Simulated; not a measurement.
# MgZn2: sliding across a plane, part 2 of 2

The task, for MgZn2: slide the crystal rigidly across a (0 0 1) plane.

DFT PBEsol, scalar-relativistic, plane waves, PAW.

## Step 5: Point f = 0.500

input.yaml

```yaml
crystal:
  lattice:
    - [-2.4494416755, 3.8028804882, 0.0]
    - [-2.4494416755, -3.8028804882, 0.0]
    - [0.0, 3.8028804882, 10.6931519724]
  atoms:
    - { symbol: Mg, position: [0.200251965, 0.799748035, 0.3125] }
    - { symbol: Mg, position: [-0.049748035, 1.049748035, 0.8125] }
    - { symbol: Mg, position: [0.612248035, 0.387751965, 0.0625] }
    - { symbol: Mg, position: [0.362248035, 0.637751965, 0.5625] }
    - { symbol: Zn, position: [0.2635977474, 0.7364022526, 0.0625] }
    - { symbol: Zn, position: [0.0135977474, 0.9864022526, 0.5625] }
    - { symbol: Zn, position: [0.90625, 0.09375, 0.1875] }
    - { symbol: Zn, position: [0.65625, 0.34375, 0.6875] }
    - { symbol: Zn, position: [0.5489022526, 0.4510977474, 0.3125] }
    - { symbol: Zn, position: [0.2989022526, 0.7010977474, 0.8125] }
    - { symbol: Zn, position: [0.78125, 0.21875, 0.4375] }
    - { symbol: Zn, position: [0.53125, 0.46875, 0.9375] }
basis:
  ecutwfc: 420
kpoints:
  mp_grid: { grid: [11, 11, 5] }
hamiltonian:
  xc: pbesol
scf:
  occupations: { method: gaussian, width: 0.15 }
output:
  forces: true
  stress: true
  eigenvalues: true
```

On the command line:

```bash
$ dft run input.yaml --threads 2 --pin off --max-ram 5120MiB --backend cpu --events-out ev --progress --plain --runs-dir out
```

Output:

```text
Warning: RAYON_NUM_THREADS=2 ignored (pool sized by the plan → 2); use --threads N
Engine: dft, aarch64-unknown-linux-gnu
Pseudopotentials: kind: paw
Pseudopotential: Mg, paw, valence charge 10, recommended cutoff 420 eV (normal), Mg.paw
Pseudopotential: Zn, paw, valence charge 12, recommended cutoff 420 eV (normal), Zn.paw
Functional definition: PBEsol
  exchange = pbesol_x
  correlation = pbesol_c
Crystal: 12 atoms, lattice volume = 199.212 Å³
Basis set: ecut = 420 eV, 3903 PW (Γ), exchange–correlation on 64×64×160 points (8 copies of the dense FFT grid, shifted against one another)
Bands: 82, of which v1, the nominal top of the filled ones, is band 68 counted from 1 (67 counted from 0)
Symmetry: 2 space group operations
Space group: Cm (ITA 8), of the structure as read, at distance tolerance 5.8e-5 Å
k-points: 168 of 605 (time reversal used)
Non-local potential: Mg, projectors of the file, l = 0: 3, l = 1: 2, l = 2: 1
Non-local potential: Zn, projectors of the file, l = 0: 2, l = 1: 2, l = 2: 3, l = 3: 1
PAW form: soft (Blöchl's): semilocal exchange-correlation on the pseudo side does not see the compensation charge
PAW frozen core: Mg, regenerated for the run's functional, and the local potential with it (the file was generated under x = pbe(κ = 0.804, μ = 0.2195149727645171), c = pbe(β = 0.06672455060314922))
PAW frozen core: Zn, regenerated for the run's functional, and the local potential with it (the file was generated under x = pbe(κ = 0.804, μ = 0.2195149727645171), c = pbe(β = 0.06672455060314922))
PAW one-centre angular grid: Mg, 110 points (default); XC on 64 Gauss nodes
PAW one-centre angular grid: Zn, 590 points (default); XC on 64 Gauss nodes
Initial density: superposition of atomic densities (neutral atoms: chi_scale 0, normalization atom), corrected by the library's trained network
Initial wavefunctions: pseudopotential atomic-orbital guess
Functional: x = pbesol(κ = 0.804, μ = 0.12345679012345678), c = pbesol(β = 0.046)
SCF iter   1: F=—  HF=-33890.075696 eV  |F-HF|=—  |Δ(HF+E_count)|=         —  Δρ=4.11e-3  dr2=1.12e-1  ethr=1.77e-3  ⟨swp⟩=8.8  Hψ=60053  notcnv=0  defer=78
preconditioner: auto → Kerker (q_TF=auto, 2.560 Å⁻¹)  [metal: Δε(μ)=0.002 eV  Ē_g=9.974 eV  σ=0.150 eV  W_gap=0.01  n_scr=46 (ndim 8)  ℏωp=26.8 eV  f_vac=0.000  D(μ)=3.57/eV (n_scr^D=28)]
SCF iter   2: F=—  HF=-33890.066733 eV  |F-HF|=—  |Δ(HF+E_count)|=   8.96e-3  Δρ=1.71e-3  dr2=4.63e-2  ethr=8.22e-5  ⟨swp⟩=2.2  Hψ=25142  notcnv=0  defer=80
SCF iter   3: F=—  HF=-33890.063509 eV  |F-HF|=—  |Δ(HF+E_count)|=   3.22e-3  Δρ=1.49e-3  dr2=1.84e-2  ethr=3.40e-5  ⟨swp⟩=2.7  Hψ=21627  notcnv=0  defer=80
SCF iter   4: F=—  HF=-33890.061002 eV  |F-HF|=—  |Δ(HF+E_count)|=   2.51e-3  Δρ=4.38e-4  dr2=1.90e-3  ethr=1.36e-5  ⟨swp⟩=2.1  Hψ=18287  notcnv=0  defer=80
SCF iter   5: F=—  HF=-33890.060808 eV  |F-HF|=—  |Δ(HF+E_count)|=   1.95e-4  Δρ=1.98e-4  dr2=9.75e-5  ethr=1.40e-6  ⟨swp⟩=1.9  Hψ=13380  notcnv=0  defer=80
SCF iter   6: F=—  HF=-33890.060747 eV  |F-HF|=—  |Δ(HF+E_count)|=   6.08e-5  Δρ=1.55e-4  dr2=3.99e-5  ethr=7.17e-8  ⟨swp⟩=2.0  Hψ=23562  notcnv=0  defer=80
SCF iter   7: F=—  HF=-33890.060731 eV  |F-HF|=—  |Δ(HF+E_count)|=   1.62e-5  Δρ=4.08e-5  dr2=6.90e-6  ethr=2.94e-8  ⟨swp⟩=2.0  Hψ=21018  notcnv=0  defer=80
SCF iter   8: F=—  HF=-33890.060730 eV  |F-HF|=—  |Δ(HF+E_count)|=   3.37e-7  Δρ=1.57e-5  dr2=9.39e-7  ethr=5.08e-9  ⟨swp⟩=2.0  Hψ=20978  notcnv=0  defer=80
SCF iter   9: F=—  HF=-33890.060730 eV  |F-HF|=—  |Δ(HF+E_count)|=   1.69e-7  Δρ=1.16e-5  dr2=2.10e-7  ethr=6.91e-10  ⟨swp⟩=2.1  Hψ=21563  notcnv=0  defer=80
SCF iter  10: F=—  HF=-33890.060730 eV  |F-HF|=—  |Δ(HF+E_count)|=   1.15e-8  Δρ=8.03e-6  dr2=9.25e-8  ethr=7.35e-11  ⟨swp⟩=10.4  Hψ=71279  notcnv=0
SCF iter  11: F=-33890.060730 eV  HF=-33890.060730 eV  |F-HF|=2.28e-8  |Δ(HF+E_count)|=   5.24e-8  Δρ=3.05e-6  dr2=1.58e-8  ethr=6.80e-11  ⟨swp⟩=5.0  Hψ=46596  notcnv=0
SCF 1 converged in 11 iterations: F = -33890.060730 eV  dr2 = 1.58e-8
SCF converged after 11 iterations
Free energy (F): -33890.060730 eV
Harris-Foulkes:  -33890.060730 eV  (|F-HF|=2.28e-8)
Internal energy: -33890.020675 eV  (E = F + TS)
E sigma→0 (E₀):  -33890.040703 eV
Entropy (-TS):   -0.040055 eV (-3.338 meV/atom)
Fermi energy:    9.325657 eV
--- Per-component energies (eV) ---
  E_band       = -1070.901788
  E_kinetic    = 1361.168667
  E_local      = -19300.636134  (includes V_loc(G=0)·N_el)
  E_nonlocal   = 5273.003325
  E_hartree    = 7694.992341
  E_xc         = -1210.769447
  E_vxc        = -581.800275  (∫ρ·V_xc dr)
  E_paw        = -15414.854326  (= ΣΔE_a)
  E_vpaw       = -3212.612803  (= ΣTr[D̂ρ^β])
  E_aug_tail   = -0.002965  (compensation charges beyond the density's cutoff)
  E_ewald      = -12299.536424
  E_core_change = 6.614288  (= ΣΔE_core)
  E_smearing   = -0.040055  (= −TS)
  E_closure    = 0.000000  (closes the sum)
  Σ components = -33890.060730   (vs F -33890.060730, Δ=0.00e0)
--- Forces (eV/Å), atoms counted from 1 ---
  atom   1  Mg     0.00000000    -0.02813551     0.04696939
  atom   2  Mg     0.00000000    -0.13004062     0.17012383
  atom   3  Mg     0.00000000     8.96650625    11.09774969
  atom   4  Mg     0.00000000    -0.00824521     0.00847730
  atom   5  Zn     0.00000000    -3.16033346     2.32922202
  atom   6  Zn     0.00000000    -0.02169571    -0.06224988
  atom   7  Zn     0.00000000     0.21419281    -0.10604192
  atom   8  Zn     0.00000000    -0.02688462    -0.03774766
  atom   9  Zn     0.00000000     0.02470145     0.00679084
  atom  10  Zn     0.00000000    -0.26258486     0.39529122
  atom  11  Zn     0.00000000    -0.02461504     0.07863439
  atom  12  Zn     0.00000000    -5.54288933   -13.92726466
  max |Σ_I F_I| component: 4.54e-5 eV/Å
--- Stress (GPa, compression-positive) ---
       -0.004215       0.000000       0.000000
        0.000000      10.947730       7.561634
        0.000000       7.561634      14.593872
  P = ⅓ Tr σ = 8.5125 GPa (85.125 kbar)
--- Band table (eV; the first three rows and the last of 168) ---
  k-point 0: bands = ["-66.8224", "-66.4263", "-66.3437", "-66.3316", "-34.0319", "-33.6567", "-33.6526", "-33.3783", "-33.3770", "-33.3552", "-33.2974", "-33.2874", "-33.2854", "-33.2801", "-33.2735", "-33.2696", "-0.3446", "-0.0548", "-0.0060", "0.3270", "0.4651", "0.5074", "1.0580", "1.1267", "1.3620", "1.4459", "1.4568", "1.4920", "1.5228", "1.5254", "1.5562", "1.5634", "1.5912", "1.6168", "1.6246", "1.6659", "1.6773", "1.7072", "1.7270", "1.7680", "1.7699", "1.8055", "1.8317", "1.8753", "1.9090", "2.0067", "2.0092", "2.0457", "2.0969", "2.1120", "2.1175", "2.1308", "2.1312", "2.1416", "2.1966", "2.2123", "2.2173", "2.2559", "2.3645", "5.2367", "5.5211", "8.8741", "9.0371", "9.3525", "9.5383", "9.6793", "9.7271", "9.7549", "9.7936", "10.4032", "10.7469", "10.8470", "11.3920", "11.6619", "11.9943", "12.1375", "12.1717", "12.3002", "12.3392", "12.4292", "12.5951", "12.8462"]
  k-point 1: bands = ["-66.8224", "-66.4263", "-66.3437", "-66.3316", "-34.0319", "-33.6567", "-33.6526", "-33.3783", "-33.3770", "-33.3552", "-33.2974", "-33.2874", "-33.2854", "-33.2801", "-33.2735", "-33.2696", "-0.3148", "-0.0455", "-0.0032", "0.3270", "0.4164", "0.5074", "0.7900", "1.3384", "1.3807", "1.4498", "1.4619", "1.4915", "1.5194", "1.5244", "1.5602", "1.5608", "1.5959", "1.6163", "1.6183", "1.6714", "1.6947", "1.7172", "1.7195", "1.7530", "1.7751", "1.8208", "1.8460", "1.8974", "1.9118", "2.0039", "2.0202", "2.0376", "2.0971", "2.0978", "2.1150", "2.1241", "2.1313", "2.1529", "2.1966", "2.2114", "2.2372", "2.3522", "2.3813", "4.4146", "6.4157", "8.7719", "9.0449", "9.4009", "9.5037", "9.5536", "9.6336", "10.0178", "10.0689", "10.1662", "10.5220", "10.7440", "11.1849", "11.5419", "11.6389", "11.7062", "12.0218", "12.1991", "12.7489", "12.7836", "13.1085", "13.1086"]
  k-point 2: bands = ["-66.8224", "-66.4263", "-66.3437", "-66.3316", "-34.0319", "-33.6567", "-33.6526", "-33.3783", "-33.3770", "-33.3552", "-33.2974", "-33.2874", "-33.2854", "-33.2801", "-33.2735", "-33.2696", "-0.2595", "-0.0241", "0.0250", "0.2612", "0.3270", "0.5074", "0.6634", "1.3539", "1.4297", "1.4575", "1.4760", "1.4868", "1.5120", "1.5347", "1.5554", "1.5802", "1.5960", "1.6166", "1.6181", "1.6817", "1.6930", "1.7067", "1.7183", "1.7464", "1.7820", "1.8431", "1.8647", "1.9169", "1.9203", "1.9950", "2.0181", "2.0501", "2.0855", "2.0973", "2.1146", "2.1204", "2.1306", "2.1610", "2.1970", "2.2096", "2.2543", "2.3502", "2.8168", "3.5816", "7.4245", "8.4503", "9.0178", "9.3426", "9.3976", "9.4513", "9.7445", "9.8524", "10.1980", "10.3700", "10.4291", "10.7141", "10.9625", "11.0335", "11.1474", "11.6041", "11.9882", "12.1371", "12.9182", "13.2645", "13.5568", "13.7240"]
  k-point 167: bands = ["-66.8224", "-66.4263", "-66.3437", "-66.3316", "-34.0320", "-33.6568", "-33.6528", "-33.3783", "-33.3771", "-33.3555", "-33.2975", "-33.2874", "-33.2855", "-33.2804", "-33.2734", "-33.2699", "-0.1530", "0.0378", "0.3226", "0.3778", "0.5571", "1.2179", "1.4032", "1.4259", "1.4339", "1.4863", "1.5319", "1.5713", "1.5779", "1.6169", "1.6292", "1.6598", "1.6675", "1.6827", "1.7156", "1.7191", "1.7512", "1.7820", "1.8057", "1.8263", "1.8363", "1.8369", "1.9064", "1.9406", "1.9597", "1.9740", "1.9901", "2.0170", "2.0414", "2.0706", "2.0727", "2.0979", "2.1355", "2.1884", "2.2014", "2.3572", "2.5292", "2.8735", "3.3972", "3.8091", "4.6120", "5.4875", "5.8389", "6.4742", "6.5367", "7.5881", "7.5892", "8.1098", "8.5010", "8.8153", "9.9980", "10.9378", "11.3217", "11.4385", "11.8944", "12.5935", "12.9252", "13.4165", "15.8290", "16.0667", "16.3042", "16.5617"]
```

It took 2.8 min on 2 threads of Arm Neoverse V2, shared host; peak memory 1.8 GiB.

## Step 6: f = 0.833

input.yaml

```yaml
crystal:
  lattice:
    - [-2.4494416755, 3.8028804882, 0.0]
    - [-2.4494416755, -3.8028804882, 0.0]
    - [0.0, 6.3378806216, 10.6931519724]
  atoms:
    - { symbol: Mg, position: [0.096095715, 0.903904285, 0.3125] }
    - { symbol: Mg, position: [-0.320554285, 1.320554285, 0.8125] }
    - { symbol: Mg, position: [0.591416785, 0.408583215, 0.0625] }
    - { symbol: Mg, position: [0.174766785, 0.825233215, 0.5625] }
    - { symbol: Zn, position: [0.2427664974, 0.7572335026, 0.0625] }
    - { symbol: Zn, position: [-0.1738835026, 1.1738835026, 0.5625] }
    - { symbol: Zn, position: [0.84375625, 0.15624375, 0.1875] }
    - { symbol: Zn, position: [0.42710625, 0.57289375, 0.6875] }
    - { symbol: Zn, position: [0.4447460026, 0.5552539974, 0.3125] }
    - { symbol: Zn, position: [0.0280960026, 0.9719039974, 0.8125] }
    - { symbol: Zn, position: [0.63543125, 0.36456875, 0.4375] }
    - { symbol: Zn, position: [0.21878125, 0.78121875, 0.9375] }
basis:
  ecutwfc: 420
kpoints:
  mp_grid: { grid: [11, 11, 5] }
hamiltonian:
  xc: pbesol
scf:
  occupations: { method: gaussian, width: 0.15 }
output:
  forces: true
  stress: true
  eigenvalues: true
  write_density: true
  write_potential: true
  elf: true
  volumetric_format: npy
```

On the command line:

```bash
$ dft run input.yaml --threads 2 --pin off --max-ram 5120MiB --backend cpu --events-out ev --progress --plain --runs-dir out
```

Output:

```text
Warning: RAYON_NUM_THREADS=2 ignored (pool sized by the plan → 2); use --threads N
[... 7 set-up lines as earlier in the session ...]
Crystal: 12 atoms, lattice volume = 199.212 Å³
Basis set: ecut = 420 eV, 3905 PW (Γ), exchange–correlation on 64×64×180 points (8 copies of the dense FFT grid, shifted against one another)
Bands: 82, of which v1, the nominal top of the filled ones, is band 68 counted from 1 (67 counted from 0)
[... 2 set-up lines as earlier in the session ...]
k-points: 168 of 605 (time reversal used)
[... 10 set-up lines as earlier in the session ...]
SCF iter   1: F=—  HF=-33889.787363 eV  |F-HF|=—  |Δ(HF+E_count)|=         —  Δρ=3.96e-3  dr2=2.50e-2  ethr=1.77e-3  ⟨swp⟩=9.1  Hψ=65934  notcnv=0  defer=76
preconditioner: auto → Kerker (q_TF=auto, 2.560 Å⁻¹)  [metal: Δε(μ)=0.012 eV  Ē_g=10.039 eV  σ=0.150 eV  W_gap=0.05  n_scr=48 (ndim 8)  ℏωp=26.8 eV  f_vac=0.000  D(μ)=3.89/eV (n_scr^D=28)]
SCF iter   2: F=—  HF=-33889.780465 eV  |F-HF|=—  |Δ(HF+E_count)|=   6.90e-3  Δρ=1.46e-3  dr2=7.79e-3  ethr=1.83e-5  ⟨swp⟩=2.0  Hψ=23385  notcnv=0  defer=76
SCF iter   3: F=—  HF=-33889.779142 eV  |F-HF|=—  |Δ(HF+E_count)|=   1.32e-3  Δρ=1.17e-3  dr2=3.63e-3  ethr=5.72e-6  ⟨swp⟩=2.0  Hψ=19725  notcnv=0  defer=76
SCF iter   4: F=—  HF=-33889.778414 eV  |F-HF|=—  |Δ(HF+E_count)|=   7.28e-4  Δρ=2.98e-4  dr2=4.29e-4  ethr=2.67e-6  ⟨swp⟩=2.0  Hψ=21499  notcnv=0  defer=76
SCF iter   5: F=—  HF=-33889.778323 eV  |F-HF|=—  |Δ(HF+E_count)|=   9.13e-5  Δρ=1.34e-4  dr2=3.99e-5  ethr=3.15e-7  ⟨swp⟩=3.0  Hψ=24845  notcnv=0  defer=76
SCF iter   6: F=—  HF=-33889.778329 eV  |F-HF|=—  |Δ(HF+E_count)|=   6.24e-6  Δρ=1.35e-4  dr2=2.27e-5  ethr=2.93e-8  ⟨swp⟩=2.0  Hψ=21521  notcnv=0  defer=76
SCF iter   7: F=—  HF=-33889.778316 eV  |F-HF|=—  |Δ(HF+E_count)|=   1.32e-5  Δρ=2.40e-5  dr2=1.41e-6  ethr=1.67e-8  ⟨swp⟩=2.0  Hψ=20764  notcnv=0  defer=76
SCF iter   8: F=—  HF=-33889.778316 eV  |F-HF|=—  |Δ(HF+E_count)|=   8.15e-8  Δρ=7.71e-6  dr2=1.35e-7  ethr=1.04e-9  ⟨swp⟩=2.0  Hψ=21458  notcnv=0  defer=76
```

It took 2.8 min on 2 threads of Arm Neoverse V2, shared host.

Time ran out before the run ended; nothing from it is used below.

## Step 7: All points together

```
    point  energy above the reference (meV/cell)  pressure (GPa)  largest force (eV/Å)
f = 0.167                                 1905.9             3.2                  6.67
f = 0.500                                 5085.5             8.5                 14.99
```

## Step 8: Results

This closing draws on all 2 parts.

| quantity | value |
| --- | --- |
| points finished | 2 |
| costliest of them | 5085.5 meV/cell at f = 0.500 |

**Reading.** These few points are not enough to trace the curve.
